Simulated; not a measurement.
# C6H14Ge: single points with varied inputs

Aim: run C6H14Ge under a spread of inputs, and see what each costs and gives.

The runs use an electronic-structure code, Gaussian basis; the settings change from run to run.

3 further runs of the same task are left out: 3 for a known fault of the program.

### 1 The geometry

The geometry comes from an earlier relaxation with PBE0-D4 in a triple-zeta def2 set; it is a stationary point, not always the lowest conformer.

21 atoms, charge 0, spin multiplicity 1.

Atoms are counted from 1 here; the program's logs count them from 0.

Bond lengths: C1–C2 1.529 Å, C1–H8 1.098 Å, C1–H9 1.096 Å, C1–H10 1.093 Å, C2–C3 1.521 Å, C2–Ge4 2.011 Å, C2–H11 1.095 Å, C3–H12 1.095 Å, C3–H13 1.093 Å, C3–H14 1.097 Å, Ge4–C5 2.016 Å, C5–C6 1.524 Å, C5–C7 1.521 Å, C5–H15 1.105 Å, C6–H16 1.095 Å, C6–H17 1.096 Å, C6–H18 1.093 Å, C7–H19 1.092 Å and more. Angles: C2–C1–H8 111.9°, C2–C1–H9 110.9°, C2–C1–H10 112.4°, H8–C1–H9 106.2°, H8–C1–H10 107.6°, H9–C1–H10 107.5°, C1–C2–C3 111.4°, C1–C2–Ge4 105.7°, C1–C2–H11 108.8°, C3–C2–Ge4 111.7°, C3–C2–H11 109.5°, Ge4–C2–H11 109.6°, C2–C3–H12 111.3°, C2–C3–H13 112.0°, C2–C3–H14 111.4°, H12–C3–H13 107.1°, H12–C3–H14 107.3°, H13–C3–H14 107.5° and more.

### 2 r2SCAN50/6-31G*

This run has the search for lower states set to off.

The input, in.yaml:

```yaml
crystal:
  periodic: [false, false, false]
  atoms:
    - {symbol: C, position_ang: [1.694791, -0.898558, 0.902394]}
    - {symbol: C, position_ang: [0.999632, -1.035945, -0.452507]}
    - {symbol: C, position_ang: [1.410890, -2.318230, -1.158916]}
    - {symbol: Ge, position_ang: [-0.971810, -1.005042, -0.059247]}
    - {symbol: C, position_ang: [-1.194799, 0.929786, 0.459628]}
    - {symbol: C, position_ang: [-2.670875, 1.306805, 0.498055]}
    - {symbol: C, position_ang: [-0.374482, 1.959395, -0.303179]}
    - {symbol: H, position_ang: [1.351854, -1.657791, 1.616920]}
    - {symbol: H, position_ang: [2.777386, -1.038884, 0.801964]}
    - {symbol: H, position_ang: [1.530476, 0.081457, 1.357353]}
    - {symbol: H, position_ang: [1.264069, -0.174182, -1.074515]}
    - {symbol: H, position_ang: [1.131344, -3.201335, -0.575083]}
    - {symbol: H, position_ang: [0.935344, -2.417142, -2.138562]}
    - {symbol: H, position_ang: [2.495678, -2.359836, -1.313603]}
    - {symbol: H, position_ang: [-0.827580, 0.895596, 1.501150]}
    - {symbol: H, position_ang: [-3.094732, 1.346592, -0.510709]}
    - {symbol: H, position_ang: [-2.821535, 2.294761, 0.947910]}
    - {symbol: H, position_ang: [-3.263302, 0.586039, 1.067907]}
    - {symbol: H, position_ang: [0.698916, 1.772628, -0.235551]}
    - {symbol: H, position_ang: [-0.555745, 2.970280, 0.081028]}
    - {symbol: H, position_ang: [-0.639920, 1.974203, -1.365438]}
basis:
  gaussian: {orbitals: "6-31G*"}
hamiltonian: {xc: {name: r2SCAN50}}
scf: {lower_state_search: off}
```

Launch:

```console
dft run in.yaml --threads 2 --pin off --events-out ev --progress --plain --max-ram 32768MiB --backend cpu
```

What it wrote:

```text
Functional definition: r2SCAN50
  name "r2SCAN50"
  cite "Bursch, Neugebauer, Ehlert & Grimme, J. Chem. Phys. 156, 134105 (2022) doi:10.1063/5.0086040"
  cite "Furness, Kaplan, Ning, Perdew & Sun, J. Phys. Chem. Lett. 11, 8208 (2020) doi:10.1021/acs.jpclett.0c02405"
  cite "Furness, Kaplan, Ning, Perdew & Sun, J. Phys. Chem. Lett. 11, 9248 (2020) doi:10.1021/acs.jpclett.0c03077"
  parent r2scan
  parameter a = 0.5
  parameter k0 = 0.174
  parameter k1 = 0.065
  parameter a1 = 4.9479
  exchange = (1 - a)*r2scan_x(k0 = k0, k1 = k1, a1 = a1) + a*exact_x
  correlation = r2scan_c
these checks for a lower state are left out or cut short: stability, starts, cluster_reference, orbital_swaps, neighbouring_geometries, increment
1622 factors; integrals over basis functions are off by at most 7.2e-4 eV
mean field evaluation 1: about -62946.3254 eV, gradient 5.3e1 eV
mean field evaluation 2: about -62947.9077 eV, gradient 4.6e1 eV
mean field evaluation 4: about -62953.1673 eV, gradient 2.0e0 eV
mean field evaluation 8: about -62953.9839 eV, gradient 1.9e-1 eV
mean field evaluation 16: about -62953.9842 eV, gradient 1.1e-4 eV
mean field -62953.98421675 eV, -2313.5162482225 hartree, gradient 3.7e-6 eV, S^2 0.000000; 0 other end points of the search recorded, 0 dependent functions left out
reference -62953.98422313 eV, -2313.5162484571 hartree; 41, 41 occupied and 112, 112 virtual orbitals, 1622 factors
Total energy: -62953.98422313 eV, -2313.5162484571 hartree
Checks for a lower state left out: stability, starts, cluster_reference, orbital_swaps, neighbouring_geometries, increment
```

Wall time 6 s (2 threads of AMD EPYC 7R13, shared host).

### 3 r2SCANh/aug-pcseg-2

Set apart from the defaults: multiplicity 3, D3(BJ) with three-body dispersion.

Edit in.yaml of step 2 so:

```diff
@@ -25,4 +25,4 @@
 basis:
-  gaussian: {orbitals: "6-31G*"}
-hamiltonian: {xc: {name: r2SCAN50}}
-scf: {lower_state_search: off}
+  gaussian: {orbitals: aug-pcseg-2}
+magnetization: {spin_polarized: true, initial_magnetization: 2}
+hamiltonian: {xc: {name: r2SCANh}, dispersion: d3bjatm}
```

Launch:

```console
dft run in.yaml --threads 2 --pin off --events-out ev --progress --plain --max-ram 32768MiB --backend cuda --devices 0, --max-vram 18GiB
```

What it wrote, cut to the lines that bear on the results:

```text
Functional definition: r2SCANh
  name "r2SCANh"
  cite "Bursch, Neugebauer, Ehlert & Grimme, J. Chem. Phys. 156, 134105 (2022) doi:10.1063/5.0086040"
  cite "Furness, Kaplan, Ning, Perdew & Sun, J. Phys. Chem. Lett. 11, 8208 (2020) doi:10.1021/acs.jpclett.0c02405"
  cite "Furness, Kaplan, Ning, Perdew & Sun, J. Phys. Chem. Lett. 11, 9248 (2020) doi:10.1021/acs.jpclett.0c03077"
  parent r2scan
[...]
2523 factors; their error is unknown
[...]
mean field -62965.23692083 eV, -2313.9297774699 hartree, gradient 3.3e-5 eV, S^2 2.004078; 0 other end points of the search recorded, 0 dependent functions left out
reference -62965.23696094 eV, -2313.9297789440 hartree; 42, 40 occupied and 615, 617 virtual orbitals, 2523 factors
Total energy: -62965.40800894 eV, -2313.9360648421 hartree
```

Wall time 19 s (1 × H100 (card shared with other runs) with 2 threads of AMD EPYC 7R13, shared host); peak host memory 1.5 GiB.

⟨S²⟩ 2.004.

### 4 B3LYP/def2-TZVPP

Edit in.yaml of step 3 so:

```diff
@@ -25,4 +25,4 @@
 basis:
-  gaussian: {orbitals: aug-pcseg-2}
-magnetization: {spin_polarized: true, initial_magnetization: 2}
-hamiltonian: {xc: {name: r2SCANh}, dispersion: d3bjatm}
+  gaussian: {orbitals: def2-TZVPP}
+hamiltonian: {xc: {name: B3LYP}}
+output: {forces: true}
```

Launched as before.

What it wrote, cut to the lines that bear on the results:

```text
Functional definition: B3LYP
  name "B3LYP"
  cite "Stephens, Devlin, Chabalowski & Frisch, J. Phys. Chem. 98, 11623 (1994) doi:10.1021/j100096a001"
  cite "Becke, Phys. Rev. A 38, 3098 (1988) doi:10.1103/PhysRevA.38.3098"
  cite "Lee, Yang & Parr, Phys. Rev. B 37, 785 (1988) doi:10.1103/PhysRevB.37.785"
  cite "Vosko, Wilk & Nusair, Can. J. Phys. 58, 1200 (1980) doi:10.1139/p80-159"
[...]
2295 factors; their error is unknown
[...]
mean field -62972.10124893 eV, -2314.1820368748 hartree, gradient 1.1e-5 eV, S^2 0.000000; 0 other end points of the search recorded, 0 dependent functions left out
[...]
reference -62972.10162241 eV, -2314.1820506001 hartree; 41, 41 occupied and 389, 389 virtual orbitals, 2295 factors
Total energy: -62972.10162241 eV, -2314.1820506001 hartree
Atom 0 at     1.694791    -0.898558     0.902394 Å, force     0.166906     0.036837     0.229081 eV/Å
[...]
Atom 11 at     1.131344    -3.201335    -0.575083 Å, force     0.023957     0.026851    -0.040223 eV/Å
Atom 12 at     0.935344    -2.417142    -2.138562 Å, force     0.030733    -0.008058     0.034865 eV/Å
Atom 13 at     2.495678    -2.359836    -1.313603 Å, force    -0.042071    -0.017739    -0.007875 eV/Å
Atom 14 at    -0.827580     0.895596     1.501150 Å, force    -0.027856     0.013575    -0.057309 eV/Å
Atom 15 at    -3.094732     1.346592    -0.510709 Å, force     0.000776     0.003728     0.047286 eV/Å
Atom 16 at    -2.821535     2.294761     0.947910 Å, force    -0.016661    -0.040212    -0.017727 eV/Å
Atom 17 at    -3.263302     0.586039     1.067907 Å, force     0.012753     0.048984    -0.024424 eV/Å
Atom 18 at     0.698916     1.772628    -0.235551 Å, force    -0.069650     0.042217    -0.013471 eV/Å
Atom 19 at    -0.555745     2.970280     0.081028 Å, force     0.019943    -0.028970    -0.027857 eV/Å
Atom 20 at    -0.639920     1.974203    -1.365438 Å, force     0.020186     0.014264     0.040375 eV/Å
Dipole moment:     0.136953     0.148987     0.000370 e Å
```

It took 11 s on 1 × H100 (card shared with other runs) with 2 threads of AMD EPYC 7R13, shared host.

Largest force 0.347 eV/Å, dipole 0.97 D.

### 5 LC-wPBE/STO-3G

Set apart from the defaults: finite nuclei, high accuracy.

Edit in.yaml of step 4 so:

```diff
@@ -25,4 +25,5 @@
 basis:
-  gaussian: {orbitals: def2-TZVPP}
-hamiltonian: {xc: {name: B3LYP}}
+  gaussian: {orbitals: STO-3G, nuclear_model: gaussian}
+hamiltonian: {xc: {name: LC-wPBE}}
+accuracy: high
 output: {forces: true}
```

Launch:

```console
dft run in.yaml --threads 2 --pin off --events-out ev --progress --plain --max-ram 32768MiB --backend cpu
```

What it wrote, cut to the lines that bear on the results:

```text
Functional definition: LC-wPBE
  name "LC-wPBE"
  cite "Vydrov & Scuseria, J. Chem. Phys. 125, 234109 (2006) doi:10.1063/1.2409292"
  cite "Heyd & Scuseria, J. Chem. Phys. 120, 7274 (2004) doi:10.1063/1.1668634"
  cite "Ernzerhof & Perdew, J. Chem. Phys. 109, 3313 (1998) doi:10.1063/1.476928"
  cite "Perdew, Burke & Ernzerhof, Phys. Rev. Lett. 77, 3865 (1996) doi:10.1103/PhysRevLett.77.3865"
  parent pbe
[...]
1309 factors; integrals over basis functions are off by at most 7.8e-9 eV
576 factors; integrals over basis functions are off by at most 1.4e-9 eV
[...]
mean field -62227.21589823 eV, -2286.8080051383 hartree, gradient 6.6e-8 eV, S^2 0.000000; 6 other end points of the search recorded, 0 dependent functions left out
[...]
reference -62227.21589824 eV, -2286.8080051383 hartree; 41, 41 occupied and 21, 21 virtual orbitals, 1309 factors
[...]
Atom 11 at     1.131344    -3.201335    -0.575083 Å, force    -0.018373    -0.027652     0.072302 eV/Å
Atom 12 at     0.935344    -2.417142    -2.138562 Å, force    -0.072102     0.067077    -0.106520 eV/Å
Atom 13 at     2.495678    -2.359836    -1.313603 Å, force     0.066948     0.022288    -0.011658 eV/Å
Atom 14 at    -0.827580     0.895596     1.501150 Å, force    -0.073640     0.270072    -0.000592 eV/Å
Atom 15 at    -3.094732     1.346592    -0.510709 Å, force    -0.003957     0.004186    -0.086956 eV/Å
Atom 16 at    -2.821535     2.294761     0.947910 Å, force     0.014288     0.070851     0.044429 eV/Å
Atom 17 at    -3.263302     0.586039     1.067907 Å, force     0.010305    -0.100508     0.097045 eV/Å
Atom 18 at     0.698916     1.772628    -0.235551 Å, force     0.121462    -0.062791     0.067307 eV/Å
Atom 19 at    -0.555745     2.970280     0.081028 Å, force    -0.010353     0.038057     0.056986 eV/Å
Atom 20 at    -0.639920     1.974203    -1.365438 Å, force    -0.036211    -0.020165    -0.078573 eV/Å
Dipole moment:     0.080607     0.081596     0.012974 e Å
```

Run time: 13 s. Hardware: 2 threads of AMD EPYC 7R13, shared host.

Largest force 3.099 eV/Å, dipole 0.55 D.

### 6 wB97M-V/def2-SVPD

This run has charge +1, multiplicity 2, restricted open-shell orbitals, high accuracy.

Edit in.yaml of step 5 so:

```diff
@@ -25,4 +25,6 @@
 basis:
-  gaussian: {orbitals: STO-3G, nuclear_model: gaussian}
-hamiltonian: {xc: {name: LC-wPBE}}
+  gaussian: {orbitals: def2-SVPD}
+total_charge: 1
+magnetization: {spin_polarized: false, initial_magnetization: 1}
+hamiltonian: {xc: {name: wB97M-V}}
 accuracy: high
```

Same command.

What it wrote, cut to the lines that bear on the results:

```text
Functional definition: wB97M-V
  name "wB97M-V"
  cite "Mardirossian & Head-Gordon, J. Chem. Phys. 144, 214110 (2016) doi:10.1063/1.4952647"
  cite "Becke, J. Chem. Phys. 107, 8554 (1997) doi:10.1063/1.475007"
  cite "Vydrov & Van Voorhis, J. Chem. Phys. 133, 244103 (2010) doi:10.1063/1.3521275"
  # Of w^i u^j: cxij and so on, Table III.
[...]
  gx(w, u) = 1 - cx + cx01*u + cx10*w
  gss(w, u) = css00 + css04*u^4 + css10*w + css20*w^2 + css43*w^4*u^3
  gos(w, u) = cos00 + cos10*w + (cos20 + cos21*u)*w^2 + (cos60 + cos61*u)*w^6
[...]
      + integral(e_c_pw_mod_opposite_spin*gos(b97_w_opposite, b97_u_opposite)) + vv10(b, c)
5413 factors; integrals over basis functions are off by at most 1.2e-8 eV
855 factors; integrals over basis functions are off by at most 2.0e-9 eV
[...]
Atom 11 at     1.131344    -3.201335    -0.575083 Å, force     0.048427    -0.108566     0.100903 eV/Å
Atom 12 at     0.935344    -2.417142    -2.138562 Å, force    -0.008681     0.006534    -0.153827 eV/Å
Atom 13 at     2.495678    -2.359836    -1.313603 Å, force     0.061614     0.092476     0.017460 eV/Å
Atom 14 at    -0.827580     0.895596     1.501150 Å, force     0.090942    -0.290617     0.124186 eV/Å
Atom 15 at    -3.094732     1.346592    -0.510709 Å, force    -0.025774     0.051458    -0.128357 eV/Å
Atom 16 at    -2.821535     2.294761     0.947910 Å, force     0.083145     0.048859     0.051848 eV/Å
Atom 17 at    -3.263302     0.586039     1.067907 Å, force    -0.117203    -0.033694     0.139444 eV/Å
Atom 18 at     0.698916     1.772628    -0.235551 Å, force     0.174091     0.060744     0.040747 eV/Å
Atom 19 at    -0.555745     2.970280     0.081028 Å, force    -0.179842    -0.059463     0.226793 eV/Å
Atom 20 at    -0.639920     1.974203    -1.365438 Å, force    -0.049367     0.063222    -0.138602 eV/Å
Dipole moment:    -0.053940    -0.077117     0.019735 e Å
```

It took 5.8 min on 2 threads of AMD EPYC 7R13, shared host; peak memory 5 GiB.

Largest force 2.161 eV/Å.

[end of part 1 of 2]
